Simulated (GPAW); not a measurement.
# Ir3Rh (Pm-3m) in GPAW: settings compared

Aim: see how the results for Ir3Rh move with the level of theory and the settings. Levels: PBEsol+D3(BJ), PBEsol+D3(BJ)+ATM, PBEsol+D4. Tasks: relaxation of cell and atoms.

All numbers are computed with GPAW 26.7.0; they aren't measurements. Logs are shortened: lines on timing, memory, paths and dates and some standing lists are left out, and cuts for length are marked. The log counts tension as positive stress, the text compression.

**1. The structure**

It takes space group Pm-3m (No. 221, cubic). Conventional cell: a = 3.840 Å, b = 3.840 Å, c = 3.840 Å, α = 90.00°, β = 90.00°, γ = 90.00°. Ir (site symmetry 4/mmm) is surrounded by 8 Ir at 2.72 Å and 4 Rh at 2.72 Å. Rh (site symmetry m-3m) has 12 Ir at 2.72 Å as nearest neighbours.

The cell comes from a database or a generator and needn't be the stable form of this composition.

**2. Relaxation of cell and atoms, PBEsol+D3(BJ)**

Contents of run.py:

```python
from ase import Atoms
from ase.calculators.mixing import SumCalculator
from ase.filters import FrechetCellFilter
from ase.io import write
from ase.optimize import BFGS
from dftd3.ase import DFTD3
from gpaw import GPAW, PW, setup_paths

setup_paths.insert(0, '.')

atoms = Atoms(['Ir', 'Ir', 'Ir', 'Rh'],
              cell=[[3.84033585, 0.0, 0.0],
                    [0.0, 3.84033585, 0.0],
                    [0.0, 0.0, 3.84033585]],
              scaled_positions=[[0.5, 0.5, 0.0],
                                [0.0, 0.5, 0.5],
                                [0.5, 0.0, 0.5],
                                [0.0, 0.0, 0.0]],
              pbc=True)

calc = GPAW(mode=PW(600),
            xc='PBEsol',
            kpts={'size': (7, 7, 7), 'gamma': True},
            occupations={'name': 'fermi-dirac', 'width': 0.05},
            nbands=52,
            convergence={'density': 1e-05, 'forces': 0.0001},
            maxiter=150,
            txt='gpaw.txt')
atoms.calc = SumCalculator([calc, DFTD3(method='pbesol', damping='d3bj')])
opt = BFGS(FrechetCellFilter(atoms), trajectory='relax.traj', logfile='-')
done = opt.run(fmax=0.02, steps=60)
calc.write('gs.gpw')
write('result.traj', atoms)
print('Converged:', done)
print('Cell:', atoms.cell.cellpar().round(4))
print('Volume:', round(atoms.get_volume(), 4))
print(atoms.get_scaled_positions().round(5))
```

Potentials or basis: PAW data sets generated in the run's folder for this functional, pw.

Launch:

```bash
$ gpaw-setup -f PBEsol Ir Rh
$ OMP_NUM_THREADS=1 python run.py
```

gpaw.txt:

```text
__  _  _
 | _ |_)|_||  |
 |__||  | ||/\| - 26.7.0

Input parameters:
  mode=PW(ecut=600.0),
  convergence={'density': 1e-05, 'forces': 0.0001},
  kpts=MonkhorstPack(size=(7, 7, 7), gamma=True),
  maxiter=150,
  nbands=52,
  occupations=Occupations(name='fermi-dirac', width=0.05),
  xc=XC(name='PBEsol')

Diagonalizing LCAO Hamiltonian
Converting LCAO to pw mode
   .--------.
  /|        |
 * |        |
 |Ir        |
 | | Ir     |
 | .--------.
 |/    Ir  /
 Rh-------*

Atoms  # Å, Bohr magnetons
|   | symbol |        x |        y |        z |    initial magnetic moments |
|---|--------|----------|----------|----------|-----------------------------|
| 0 |     Ir | 1.920168 | 1.920168 | 0.000000 | ( 0.0000,  0.0000,  0.0000) |
| 1 |     Ir | 0.000000 | 1.920168 | 1.920168 | ( 0.0000,  0.0000,  0.0000) |
| 2 |     Ir | 1.920168 | 0.000000 | 1.920168 | ( 0.0000,  0.0000,  0.0000) |
| 3 |     Rh | 0.000000 | 0.000000 | 0.000000 | ( 0.0000,  0.0000,  0.0000) |

Unit cell  # Å
| periodic |        x |        y |        z |  lengths |    angles |
|----------|----------|----------|----------|----------|-----------|
|      yes | 3.840336 | 0.000000 | 0.000000 | 3.840336 | 90.000000 |
|      yes | 0.000000 | 3.840336 | 0.000000 | 3.840336 | 90.000000 |
|      yes | 0.000000 | 0.000000 | 3.840336 | 3.840336 | 90.000000 |

Number of symmetries: 48
Symmetry operations  # r_c * U_cc + t_c -> r_c
|    | kind |            matrix            |
|----|------|------------------------------|
|  0 |  E   |  1, 0, 0,  0, 1, 0,  0, 0, 1 |
|  1 |  σ   |  1, 0, 0,  0, 1, 0,  0, 0,-1 |
|  2 |  σ   |  1, 0, 0,  0, 0, 1,  0, 1, 0 |
|  3 |  C4  |  1, 0, 0,  0, 0, 1,  0,-1, 0 |
|  4 |  C4  |  1, 0, 0,  0, 0,-1,  0, 1, 0 |
|  5 |  σ   |  1, 0, 0,  0, 0,-1,  0,-1, 0 |
|  6 |  σ   |  1, 0, 0,  0,-1, 0,  0, 0, 1 |
|  7 |  C2  |  1, 0, 0,  0,-1, 0,  0, 0,-1 |
|  8 |  σ   |  0, 1, 0,  1, 0, 0,  0, 0, 1 |
[... 235 lines left out ...]
Stress tensor  # eV/Ang^3
|        x |        y |        z |
|----------|----------|----------|
| 0.039595 | 0.000000 | 0.000000 |
| 0.000000 | 0.039595 | 0.000000 |
| 0.000000 | 0.000000 | 0.039595 |

Forces  # eV/Ang
|        x |        y |       z |
|----------|----------|---------|
| -0.00000 |  0.00000 | 0.00000 |  # Ir   0
|  0.00000 |  0.00000 | 0.00000 |  # Ir   1
| -0.00000 |  0.00000 | 0.00000 |  # Ir   2
|  0.00000 | -0.00000 | 0.00000 |  # Rh   3

Interpolating wave functions to new cell

         Ir
            Ir
              Ir
       Rh

Atoms  # Å, Bohr magnetons
|   | symbol |         x |         y |        z |    initial magnetic moments |
|---|--------|-----------|-----------|----------|-----------------------------|
[... 267 lines left out ...]
|        x |        y |        z |
|----------|----------|----------|
|  0.00000 |  0.00000 |  0.00000 |  # Ir   0
|  0.00000 | -0.00000 |  0.00000 |  # Ir   1
|  0.00000 |  0.00000 |  0.00000 |  # Ir   2
| -0.00000 | -0.00000 | -0.00000 |  # Rh   3

Interpolating wave functions to new cell

        Ir
            Ir
             Ir
       Rh

Atoms  # Å, Bohr magnetons
|   | symbol |         x |         y |         z |    initial magnetic moments |
|---|--------|-----------|-----------|-----------|-----------------------------|
| 0 |     Ir |  1.893449 |  1.893449 | -0.000000 | ( 0.0000,  0.0000,  0.0000) |
| 1 |     Ir |  0.000000 |  1.893449 |  1.893449 | ( 0.0000,  0.0000,  0.0000) |
| 2 |     Ir |  1.893449 | -0.000000 |  1.893449 | ( 0.0000,  0.0000,  0.0000) |
| 3 |     Rh | -0.000000 |  0.000000 |  0.000000 | ( 0.0000,  0.0000,  0.0000) |

Unit cell  # Å
| periodic |        x |         y |         z |  lengths |    angles |
|----------|----------|-----------|-----------|----------|-----------|
|      yes | 3.786898 |  0.000000 |  0.000000 | 3.786898 | 90.000000 |
|      yes | 0.000000 |  3.786898 | -0.000000 | 3.786898 | 90.000000 |
|      yes | 0.000000 | -0.000000 |  3.786898 | 3.786898 | 90.000000 |

Number of symmetries: 48
Symmetry operations  # r_c * U_cc + t_c -> r_c
|    | kind |            matrix            |
|----|------|------------------------------|
|  0 |  E   |  1, 0, 0,  0, 1, 0,  0, 0, 1 |
|  1 |  σ   |  1, 0, 0,  0, 1, 0,  0, 0,-1 |
|  2 |  σ   |  1, 0, 0,  0, 0, 1,  0, 1, 0 |
|  3 |  C4  |  1, 0, 0,  0, 0, 1,  0,-1, 0 |
|  4 |  C4  |  1, 0, 0,  0, 0,-1,  0, 1, 0 |
|  5 |  σ   |  1, 0, 0,  0, 0,-1,  0,-1, 0 |
|  6 |  σ   |  1, 0, 0,  0,-1, 0,  0, 0, 1 |
|  7 |  C2  |  1, 0, 0,  0,-1, 0,  0, 0,-1 |
|  8 |  σ   |  0, 1, 0,  1, 0, 0,  0, 0, 1 |
[... 231 lines left out ...]
No gap
No difference between direct/indirect transitions

Stress tensor  # eV/Ang^3
|         x |         y |         z |
|-----------|-----------|-----------|
| -0.056979 | -0.000000 |  0.000000 |
| -0.000000 | -0.056979 | -0.000000 |
|  0.000000 | -0.000000 | -0.056979 |

Forces  # eV/Ang
|        x |        y |        z |
|----------|----------|----------|
| -0.00000 | -0.00000 | -0.00000 |  # Ir   0
| -0.00000 |  0.00000 |  0.00000 |  # Ir   1
|  0.00000 | -0.00000 | -0.00000 |  # Ir   2
| -0.00000 | -0.00000 |  0.00000 |  # Rh   3

Interpolating wave functions to new cell

        Ir
            Ir
             Ir
       Rh

Atoms  # Å, Bohr magnetons
|   | symbol |         x |         y |        z |    initial magnetic moments |
|---|--------|-----------|-----------|----------|-----------------------------|
| 0 |     Ir |  1.894594 |  1.894594 | 0.000000 | ( 0.0000,  0.0000,  0.0000) |
| 1 |     Ir |  0.000000 |  1.894594 | 1.894594 | ( 0.0000,  0.0000,  0.0000) |
| 2 |     Ir |  1.894594 | -0.000000 | 1.894594 | ( 0.0000,  0.0000,  0.0000) |
| 3 |     Rh | -0.000000 |  0.000000 | 0.000000 | ( 0.0000,  0.0000,  0.0000) |

Unit cell  # Å
| periodic |        x |         y |        z |  lengths |    angles |
|----------|----------|-----------|----------|----------|-----------|
|      yes | 3.789187 |  0.000000 | 0.000000 | 3.789187 | 90.000000 |
|      yes | 0.000000 |  3.789187 | 0.000000 | 3.789187 | 90.000000 |
|      yes | 0.000000 | -0.000000 | 3.789187 | 3.789187 | 90.000000 |

Number of symmetries: 48
Symmetry operations  # r_c * U_cc + t_c -> r_c
|    | kind |            matrix            |
|----|------|------------------------------|
|  0 |  E   |  1, 0, 0,  0, 1, 0,  0, 0, 1 |
|  1 |  σ   |  1, 0, 0,  0, 1, 0,  0, 0,-1 |
|  2 |  σ   |  1, 0, 0,  0, 0, 1,  0, 1, 0 |
|  3 |  C4  |  1, 0, 0,  0, 0, 1,  0,-1, 0 |
|  4 |  C4  |  1, 0, 0,  0, 0,-1,  0, 1, 0 |
|  5 |  σ   |  1, 0, 0,  0, 0,-1,  0,-1, 0 |
|  6 |  σ   |  1, 0, 0,  0,-1, 0,  0, 0, 1 |
|  7 |  C2  |  1, 0, 0,  0,-1, 0,  0, 0,-1 |
|  8 |  σ   |  0, 1, 0,  1, 0, 0,  0, 0, 1 |
[... 229 lines left out ...]
No gap
No difference between direct/indirect transitions

Stress tensor  # eV/Ang^3
|         x |         y |         z |
|-----------|-----------|-----------|
| -0.052390 |  0.000000 |  0.000000 |
|  0.000000 | -0.052390 | -0.000000 |
|  0.000000 | -0.000000 | -0.052390 |

Forces  # eV/Ang
|       x |       y |       z |
|---------|---------|---------|
| 0.00000 | 0.00000 | 0.00000 |  # Ir   0
| 0.00000 | 0.00000 | 0.00000 |  # Ir   1
| 0.00000 | 0.00000 | 0.00000 |  # Ir   2
| 0.00000 | 0.00000 | 0.00000 |  # Rh   3

# Writing to gs.gpw (mode='')
```

stdout:

```text
Step          Energy          fmax
BFGS:    0      -41.898375        1.247681
BFGS:    1      -41.954302        0.850918
BFGS:    2      -41.999926        0.057442
BFGS:    3      -42.000197        0.002295
Converged: True
Cell: [ 3.7892  3.7892  3.7892 90.     90.     90.    ]
Volume: 54.4049
[[0.5 0.5 0. ]
 [0.  0.5 0.5]
 [0.5 0.  0.5]
 [0.  0.  0. ]]
```

It took 2.4 min on 1 thread of Arm Neoverse V2, shared host; peak memory 0.28 GiB.

Results:

```
Free energy                            : -42.0216 eV
Relaxed volume                         : 13.60 Å³/atom
Relaxed cell                           : a = 3.789 Å, b = 3.789 Å, c = 3.789 Å, α = 90.00°, β = 90.00°, γ = 90.00°
Space group after relaxing (to 0.05 Å) : Pm-3m (No. 221)
Energy gained by relaxing              : 25.5 meV/atom
Ionic steps                            : 4
Pressure after relaxing                : 0.0 GPa
Band gap on the k mesh                 : none (metal or under the smearing width)
Dispersion energy per atom             : -0.710 eV
```

The path:
| step | energy change (eV) | largest force (eV/Å) | pressure (GPa) | volume (Å³) |
| --- | --- | --- | --- | --- |
| 1 | 0.0000 | 0.0000 | -14.12 | 56.64 |
| 2 | -0.0559 | 0.0000 | -9.76 | 55.89 |
| 3 | -0.1016 | 0.0000 | 0.68 | 54.31 |
| 4 | -0.1018 | 0.0000 | -0.03 | 54.40 |

Final structure:
```cif
data_structure
_symmetry_space_group_name_H-M 'P 1'
_symmetry_Int_Tables_number 1
_cell_length_a 3.7892
_cell_length_b 3.7892
_cell_length_c 3.7892
_cell_angle_alpha 90.000
_cell_angle_beta 90.000
_cell_angle_gamma 90.000
_cell_volume 54.40
loop_
_atom_site_label
_atom_site_type_symbol
_atom_site_fract_x
_atom_site_fract_y
_atom_site_fract_z
_atom_site_occupancy
Ir1 Ir 0.50000 0.50000 0.00000 1
Ir2 Ir 0.00000 0.50000 0.50000 1
Ir3 Ir 0.50000 0.00000 0.50000 1
Rh1 Rh 0.00000 0.00000 0.00000 1
```

Levels at points of the mesh, in eV from the Fermi level:
| k point | band 28 | band 29 | band 30 | band 31 | band 32 | band 33 |
| --- | --- | --- | --- | --- | --- | --- |
| (0.00, 0.00, 0.00) | 1.21 | 1.21 | 1.24 | 1.85 | 1.85 | 1.85 |

Caveat: the real-space grid changes only in steps as the cell moves; pairwise dispersion overbinds metals, which lowers pressure and volume. Spin-orbit coupling is left out, which matters for the levels of Ir.

**3. Relaxation of cell and atoms, PBEsol+D3(BJ)+ATM**

run.py, as its differences from that of step 2:

```diff
@@ -28,3 +28,3 @@
             txt='gpaw.txt')
-atoms.calc = SumCalculator([calc, DFTD3(method='pbesol', damping='d3bj')])
+atoms.calc = SumCalculator([calc, DFTD3(damping='d3bj', params_tweaks=dict(method='pbesol', atm=True))])
 opt = BFGS(FrechetCellFilter(atoms), trajectory='relax.traj', logfile='-')
```

Potentials or basis: PAW data sets generated in the run's folder for this functional, pw.

Launch:

```bash
$ gpaw-setup -f PBEsol Ir Rh
$ OMP_NUM_THREADS=1 python run.py
```

It took 2.4 min on 1 thread of Arm Neoverse V2, shared host; peak memory 0.25 GiB.

It converged, with:

| Quantity | Value |
| --- | --- |
| Free energy | -41.6282 eV |
| Relaxed volume | 13.68 Å³/atom |
| Relaxed cell | a = 3.797 Å, b = 3.797 Å, c = 3.797 Å, α = 90.00°, β = 90.00°, γ = 90.00° |
| Space group after relaxing (to 0.05 Å) | Pm-3m (No. 221) |
| Energy gained by relaxing | 18.4 meV/atom |
| Ionic steps | 4 |
| Pressure after relaxing | 0.0 GPa |
| Band gap on the k mesh | none (metal or under the smearing width) |
| Dispersion energy per atom | -0.608 eV |

Step by step:
```
step  energy change (eV)  largest force (eV/Å)  pressure (GPa)  volume (Å³)
   1              0.0000                0.0000          -12.04        56.64
   2             -0.0404                0.0000           -8.28        56.00
   3             -0.0734                0.0000            0.48        54.66
   4             -0.0735                0.0000           -0.02        54.73
```

Final structure:
```cif
data_structure
_symmetry_space_group_name_H-M 'P 1'
_symmetry_Int_Tables_number 1
_cell_length_a 3.7967
_cell_length_b 3.7967
_cell_length_c 3.7967
_cell_angle_alpha 90.000
_cell_angle_beta 90.000
_cell_angle_gamma 90.000
_cell_volume 54.73
loop_
_atom_site_label
_atom_site_type_symbol
_atom_site_fract_x
_atom_site_fract_y
_atom_site_fract_z
_atom_site_occupancy
Ir1 Ir 0.50000 0.50000 0.00000 1
Ir2 Ir 0.00000 0.50000 0.50000 1
Ir3 Ir 0.50000 0.00000 0.50000 1
Rh1 Rh 0.00000 0.00000 0.00000 1
```

Levels at points of the mesh, in eV from the Fermi level:
```csv
k point,band 26,band 27,band 28,band 29,band 30,band 31,band 32,band 33,band 34,band 35
"(0.00, 0.00, 0.00)",0.79,1.20,1.20,1.20,1.22,1.83,1.83,1.83,2.13,2.13
```

Caveat: the real-space grid changes only in steps as the cell moves; pairwise dispersion overbinds metals, which lowers pressure and volume. Spin-orbit coupling is left out, which matters for the levels of Ir.

**4. Relaxation of cell and atoms, PBEsol+D4**

run.py, as its differences from that of step 3:

```diff
@@ -5,3 +5,3 @@
 from ase.optimize import BFGS
-from dftd3.ase import DFTD3
+from dftd4.ase import DFTD4
 from gpaw import GPAW, PW, setup_paths
@@ -28,3 +28,3 @@
             txt='gpaw.txt')
-atoms.calc = SumCalculator([calc, DFTD3(damping='d3bj', params_tweaks=dict(method='pbesol', atm=True))])
+atoms.calc = SumCalculator([calc, DFTD4(method='pbesol')])
 opt = BFGS(FrechetCellFilter(atoms), trajectory='relax.traj', logfile='-')
```

Launch:

```bash
$ gpaw-setup -f PBEsol Ir Rh
$ OMP_NUM_THREADS=1 python run.py
```

It took 2.4 min on 1 thread of Arm Neoverse V2, shared host; peak memory 0.25 GiB.

The run converged. Its results:

- Free energy: -41.3863 eV
- Relaxed volume: 13.69 Å³/atom
- Relaxed cell: a = 3.798 Å, b = 3.798 Å, c = 3.798 Å, α = 90.00°, β = 90.00°, γ = 90.00°
- Space group after relaxing (to 0.05 Å): Pm-3m (No. 221)
- Energy gained by relaxing: 17.4 meV/atom
- Ionic steps: 4
- Pressure after relaxing: 0.0 GPa
- Band gap on the k mesh: none (metal or under the smearing width)
- Dispersion energy per atom: -0.547 eV

Step by step:
```csv
step,energy change (eV),largest force (eV/Å),pressure (GPa),volume (Å³)
1,0.0000,0.0000,-11.72,56.64
2,-0.0383,0.0000,-8.05,56.01
3,-0.0694,0.0000,0.45,54.71
4,-0.0696,0.0000,-0.01,54.78
```

Final structure:
```
Ir Rh
1.0
     3.79781    0.00000    0.00000
     0.00000    3.79781    0.00000
     0.00000    0.00000    3.79781
Ir Rh
3 1
Direct
  0.50000 0.50000 0.00000
  0.00000 0.50000 0.50000
  0.50000 0.00000 0.50000
  0.00000 0.00000 0.00000
```

Levels at points of the mesh, in eV from the Fermi level:
```
           k point  band 26  band 27  band 28  band 29  band 30  band 31  band 32  band 33  band 34  band 35
(0.00, 0.00, 0.00)     0.79     1.20     1.20     1.20     1.22     1.83     1.83     1.83     2.13     2.13
```

Caveat: the real-space grid changes only in steps as the cell moves; pairwise dispersion overbinds metals, which lowers pressure and volume. The run has no spin-orbit coupling, so splittings on Ir are missing.

**5. The runs side by side**

```tsv
level	gap on the mesh (eV)	pressure (GPa)	relaxed volume (Å³/atom)
PBEsol+D3(BJ)	none	0.0	13.60
PBEsol+D3(BJ)+ATM	none	0.0	13.68
PBEsol+D4	none	0.0	13.69
```

Alike in all rows: task relaxation of cell and atoms; potentials or basis PAW data sets generated in the run's folder for this functional, pw; no spin polarisation; cell relaxed; k mesh 7 × 7 × 7; cutoff (eV) 600; smearing fermi-dirac 0.05 eV.

Caveats: the real-space grid changes only in steps as the cell moves; pairwise dispersion overbinds metals, which lowers pressure and volume.

Absolute energies hang on the potentials; compare differences alone.
